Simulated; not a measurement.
# CH₄ClFN₂Si: single points with varied inputs, part 2 of 2

Gaussian basis; the settings change from run to run.

## Step 7: wB97/STO-3G

Set apart from the defaults: multiplicity 3, atoms shaken by 0.15 Å.

in.yaml

```yaml
crystal:
  periodic: [false, false, false]
  atoms:
    - {symbol: N, position_ang: [1.611194, -1.142892, -0.298812]}
    - {symbol: C, position_ang: [0.646041, -0.651057, -1.010487]}
    - {symbol: F, position_ang: [0.345987, -1.015476, -2.079338]}
    - {symbol: Si, position_ang: [-0.974361, 0.519706, -0.045148]}
    - {symbol: N, position_ang: [-0.644397, 0.324501, 1.639033]}
    - {symbol: Cl, position_ang: [-0.828598, 2.352766, -0.996797]}
    - {symbol: H, position_ang: [1.947525, -1.607231, -0.409457]}
    - {symbol: H, position_ang: [-2.367470, -0.458327, -0.308504]}
    - {symbol: H, position_ang: [-1.063482, 1.163339, 2.254781]}
    - {symbol: H, position_ang: [0.201769, 0.418815, 2.010427]}
basis:
  gaussian: {orbitals: STO-3G}
magnetization: {spin_polarized: true, initial_magnetization: 2}
hamiltonian: {xc: {name: wB97}}
output: {forces: true}
```

Command:

```bash
$ dft run in.yaml --threads 4 --pin off --events-out ev --progress --plain --max-ram 10444MiB
```

What it wrote (excerpt; [...] marks lines left out):

```text
Functional definition: wB97
  name "wB97"
  cite "Chai & Head-Gordon, J. Chem. Phys. 128, 084106 (2008) doi:10.1063/1.2834918"
  cite "Becke, J. Chem. Phys. 107, 8554 (1997) doi:10.1063/1.475007"
[...]
  # The coefficients of nought are those of the uniform gas.
[...]
      + integral(e_c_pw_opposite_spin*poly(b97_u_opposite, 1, cos1, cos2, cos3, cos4))
529 factors; integrals over basis functions are off by at most 2.8e-5 eV
223 factors; integrals over basis functions are off by at most 3.6e-6 eV
[...]
mean field -26855.86215387 eV, -986.9347305975 hartree, gradient 1.1e-5 eV, S^2 2.001983; 4 other end points of the search recorded, 0 dependent functions left out
[...]
reference -26855.86214799 eV, -986.9347303813 hartree; 33, 31 occupied and 9, 11 virtual orbitals, 529 factors
Total energy: -26855.86214799 eV, -986.9347303813 hartree
Atom 0 at     1.611194    -1.142892    -0.298812 Å, force   -59.604157    86.127573    22.332906 eV/Å
Atom 1 at     0.646041    -0.651057    -1.010487 Å, force    -2.952450    12.195762    14.854982 eV/Å
Atom 2 at     0.345987    -1.015476    -2.079338 Å, force    -4.553320    -6.461660   -17.457037 eV/Å
Atom 3 at    -0.974361     0.519706    -0.045148 Å, force     0.467954    -7.047418    -1.838707 eV/Å
Atom 4 at    -0.644397     0.324501     1.639033 Å, force    -8.541063     3.389297     0.571355 eV/Å
Atom 5 at    -0.828598     2.352766    -0.996797 Å, force    -0.369245     0.510835     0.021375 eV/Å
Atom 6 at     1.947525    -1.607231    -0.409457 Å, force    64.506886   -89.401384   -18.892375 eV/Å
Atom 7 at    -2.367470    -0.458327    -0.308504 Å, force     3.013892     3.235818     0.437363 eV/Å
Atom 8 at    -1.063482     1.163339     2.254781 Å, force    -0.144866    -2.436271    -1.792406 eV/Å
Atom 9 at     0.201769     0.418815     2.010427 Å, force     8.176368    -0.112552     1.762544 eV/Å
Dipole moment:    -0.106770    -0.220064     0.313196 e Å
```

Run time: 2.4 s. Hardware: 4 threads of Intel Xeon 6975P-C, shared host.

Largest force 111.851 eV/Å, dipole 1.91 D, ⟨S²⟩ 2.002.

## Step 8: PBE0-DH/def2-SVP

Options: charge +1, multiplicity 2, high accuracy.

in.yaml

```yaml
crystal:
  periodic: [false, false, false]
  atoms:
    - {symbol: N, position_ang: [1.536713, -1.057103, -0.197726]}
    - {symbol: C, position_ang: [0.527786, -0.706507, -0.841859]}
    - {symbol: F, position_ang: [0.314522, -1.091413, -2.122636]}
    - {symbol: Si, position_ang: [-0.793217, 0.440129, -0.114685]}
    - {symbol: N, position_ang: [-0.436302, 0.493304, 1.532012]}
    - {symbol: Cl, position_ang: [-0.624031, 2.214649, -1.150449]}
    - {symbol: H, position_ang: [2.170006, -1.648294, -0.738475]}
    - {symbol: H, position_ang: [-2.163049, -0.037432, -0.385136]}
    - {symbol: H, position_ang: [-0.960898, 1.032549, 2.198856]}
    - {symbol: H, position_ang: [0.511569, 0.309018, 1.823098]}
basis:
  gaussian: {orbitals: def2-SVP}
total_charge: 1
magnetization: {spin_polarized: true, initial_magnetization: 1}
hamiltonian: {xc: {name: PBE0-DH}}
accuracy: high
output: {forces: true}
```

The command is unchanged.

What it wrote (excerpt; [...] marks lines left out):

```text
Functional definition: PBE0-DH
  name "PBE0-DH"
  cite "Brémond & Adamo, J. Chem. Phys. 135, 024106 (2011) doi:10.1063/1.3604569"
  cite "Perdew, Burke & Ernzerhof, Phys. Rev. Lett. 77, 3865 (1996) doi:10.1103/PhysRevLett.77.3865"
[...]
2507 factors; integrals over basis functions are off by at most 6.8e-9 eV
[...]
mean field -27158.98062112 eV, -998.0741288080 hartree, gradient 2.3e-8 eV, S^2 0.758519; 4 other end points of the search recorded, 0 dependent functions left out
14 core orbitals not correlated: weight in the atoms' cores, before any rotation towards them, 1.000 or more for the frozen orbitals, at most 0.000 for the correlated occupied ones
reference -27158.98062273 eV, -998.0741288669 hartree; 18, 17 occupied and 80, 81 virtual orbitals, 2507 factors
second order -28.22809579 eV of doubles, -0.00000000 eV of singles
[...]
Total energy: -27162.50913470 eV, -998.2037992902 hartree
Atom 0 at     1.536713    -1.057103    -0.197726 Å, force    -0.305289     0.359781     0.423706 eV/Å
Atom 1 at     0.527786    -0.706507    -0.841859 Å, force    -0.005075    -0.521234    -1.003638 eV/Å
Atom 2 at     0.314522    -1.091413    -2.122636 Å, force    -0.100545     0.576533     1.167238 eV/Å
Atom 3 at    -0.793217     0.440129    -0.114685 Å, force    -0.868854    -0.741897    -5.545226 eV/Å
Atom 4 at    -0.436302     0.493304     1.532012 Å, force     0.673126     0.987597     1.974327 eV/Å
Atom 5 at    -0.624031     2.214649    -1.150449 Å, force     0.085253    -0.234891     1.005144 eV/Å
Atom 6 at     2.170006    -1.648294    -0.738475 Å, force     0.138235    -0.102105     0.066988 eV/Å
Atom 7 at    -2.163049    -0.037432    -0.385136 Å, force    -0.014628    -0.034813     0.554984 eV/Å
Atom 8 at    -0.960898     1.032549     2.198856 Å, force    -0.614751     0.301445     0.902359 eV/Å
Atom 9 at     0.511569     0.309018     1.823098 Å, force     1.012528    -0.590417     0.454118 eV/Å
Dipole moment:    -0.270803     0.075124     1.485265 e Å
```

Run time: 15 s. Hardware: 4 threads of Intel Xeon 6975P-C, shared host; peak memory 0.98 GiB.

Largest force 5.662 eV/Å, ⟨S²⟩ 0.759.

## Step 9: r2SCANh/ANO-RCC-VTZP

Options: atoms shaken by 0.15 Å, a grid of angular degree 11, the search for lower states set to off.

in.yaml

```yaml
crystal:
  periodic: [false, false, false]
  atoms:
    - {symbol: N, position_ang: [1.518401, -0.873591, -0.313899]}
    - {symbol: C, position_ang: [0.542729, -0.760917, -0.705155]}
    - {symbol: F, position_ang: [0.262151, -1.272600, -2.251434]}
    - {symbol: Si, position_ang: [-0.832480, 0.428149, -0.050621]}
    - {symbol: N, position_ang: [-0.372202, 0.624836, 1.499078]}
    - {symbol: Cl, position_ang: [-0.575435, 2.121493, -1.425772]}
    - {symbol: H, position_ang: [2.390100, -1.728645, -0.964587]}
    - {symbol: H, position_ang: [-2.069547, -0.149907, -0.006661]}
    - {symbol: H, position_ang: [-1.164050, 0.852408, 2.361339]}
    - {symbol: H, position_ang: [0.632557, 0.278181, 1.906983]}
basis:
  gaussian: {orbitals: ANO-RCC-VTZP, final_grid: {core_spheres: 5, valence_spheres: 4, degree: 11}}
hamiltonian: {xc: {name: r2SCANh}}
scf: {lower_state_search: off}
```

Launched as before.

What it wrote (excerpt; [...] marks lines left out):

```text
Functional definition: r2SCANh
  name "r2SCANh"
  cite "Bursch, Neugebauer, Ehlert & Grimme, J. Chem. Phys. 156, 134105 (2022) doi:10.1063/5.0086040"
  cite "Furness, Kaplan, Ning, Perdew & Sun, J. Phys. Chem. Lett. 11, 8208 (2020) doi:10.1021/acs.jpclett.0c02405"
  cite "Furness, Kaplan, Ning, Perdew & Sun, J. Phys. Chem. Lett. 11, 9248 (2020) doi:10.1021/acs.jpclett.0c03077"
  parent r2scan
[...]
1792 factors; their error is unknown
[...]
mean field -27254.57790645 eV, -1001.5872642458 hartree, gradient 4.3e-6 eV, S^2 0.000000; 0 other end points of the search recorded, 0 dependent functions left out
reference -27254.57792713 eV, -1001.5872650056 hartree; 32, 32 occupied and 212, 212 virtual orbitals, 1792 factors
Total energy: -27254.57792713 eV, -1001.5872650056 hartree
Relativity: scalar
Checks for a lower state left out: stability, starts, cluster_reference, orbital_swaps, neighbouring_geometries, increment
```

Run time: 2.7 s. Hardware: 4 threads of Intel Xeon 6975P-C, shared host; peak memory 0.72 GiB.

## Step 10: r2SCAN50/aug-pcseg-2

This run has coordinates scaled by 0.96, D3(BJ) dispersion.

in.yaml

```yaml
crystal:
  periodic: [false, false, false]
  atoms:
    - {symbol: N, position_ang: [1.475244, -1.014819, -0.189817]}
    - {symbol: C, position_ang: [0.506674, -0.678246, -0.808185]}
    - {symbol: F, position_ang: [0.301941, -1.047756, -2.037730]}
    - {symbol: Si, position_ang: [-0.761488, 0.422524, -0.110098]}
    - {symbol: N, position_ang: [-0.418850, 0.473572, 1.470732]}
    - {symbol: Cl, position_ang: [-0.599070, 2.126064, -1.104431]}
    - {symbol: H, position_ang: [2.083206, -1.582362, -0.708936]}
    - {symbol: H, position_ang: [-2.076527, -0.035935, -0.369731]}
    - {symbol: H, position_ang: [-0.922463, 0.991247, 2.110902]}
    - {symbol: H, position_ang: [0.491106, 0.296657, 1.750174]}
basis:
  gaussian: {orbitals: aug-pcseg-2}
hamiltonian: {xc: {name: r2SCAN50}, dispersion: d3bj}
```

The command is unchanged.

What it wrote (excerpt; [...] marks lines left out):

```text
Warning: the engine holds no damping parameters fitted to this dispersion correction and functional, so the run takes those fitted to r2scan50 beside the three-body term, which d3bj leaves out (hamiltonian.dispersion, under Limitations)
Functional definition: r2SCAN50
  name "r2SCAN50"
  cite "Bursch, Neugebauer, Ehlert & Grimme, J. Chem. Phys. 156, 134105 (2022) doi:10.1063/5.0086040"
  cite "Furness, Kaplan, Ning, Perdew & Sun, J. Phys. Chem. Lett. 11, 8208 (2020) doi:10.1021/acs.jpclett.0c02405"
  cite "Furness, Kaplan, Ning, Perdew & Sun, J. Phys. Chem. Lett. 11, 9248 (2020) doi:10.1021/acs.jpclett.0c03077"
  parent r2scan
[...]
1855 factors; their error is unknown
[...]
mean field -27197.59916142 eV, -999.4933339874 hartree, gradient 3.5e-5 eV, S^2 0.000000; 0 other end points of the search recorded, 0 dependent functions left out
reference -27197.59917754 eV, -999.4933345799 hartree; 32, 32 occupied and 344, 344 virtual orbitals, 1855 factors
Total energy: -27197.69671166 eV, -999.4969188924 hartree
```

Wall time 6.5 s (4 threads of Intel Xeon 6975P-C, shared host); peak memory 1.2 GiB.

## Step 11: All runs side by side

| level | charge | multiplicity | geometry | functions | energy (eV) | time |
| --- | --- | --- | --- | --- | --- | --- |
| B97/x2c-TZVPPall | 0 | 1 | relaxed | 264 | -27259.523 | 3 s |
| RPBE/def2-TZVP | 0 | 3 | relaxed | 222 | -27198.473 | 7.5 s |
| CAM-B3LYP/def2-TZVPP | 0 | 3 | scaled | 264 | -27197.949 | 14 s |
| SVWN5/pcseg-2 | 0 | 1 | relaxed | 244 | -27082.812 | 0.75 s |
| B97/cc-pVTZ | 0 | 1 | relaxed | 244 | -27199.734 | 1.9 s |
| wB97/STO-3G | 0 | 3 | shaken | 42 | -26855.862 | 2.4 s |
| PBE0-DH/def2-SVP | 1 | 2 | relaxed | 112 | -27162.509 | 15 s |
| r2SCANh/ANO-RCC-VTZP | 0 | 1 | shaken | 244 | -27254.578 | 2.7 s |
| r2SCAN50/aug-pcseg-2 | 0 | 1 | scaled | 376 | -27197.697 | 6.5 s |

## Step 12: Outcome

What follows sums up all 2 parts.

| quantity | value |
| --- | --- |
| runs | 9 |
| quickest | SVWN5/pcseg-2, 0.75 s |
| slowest | PBE0-DH/def2-SVP, 15 s |
| spread of total energies, same state and geometry | 176.7 eV |

**Reading.** Run time spans a factor of 19, from SVWN5/pcseg-2 to PBE0-DH/def2-SVP. The jobs differ in tasks and options as well as level. The totals spread over 177 eV; they can't be compared across methods or bases. Some of these runs are scalar-relativistic and others not, which shifts the totals of all-electron atoms past neon by several eV an atom and more; core potentials, where a basis has them, take the core out of the total altogether. At the PBE0-D4/def2-TZVP geometry and in the same state, the sound runs without point charges leave forces up to 0.45 eV/Å (B97/x2c-TZVPPall).
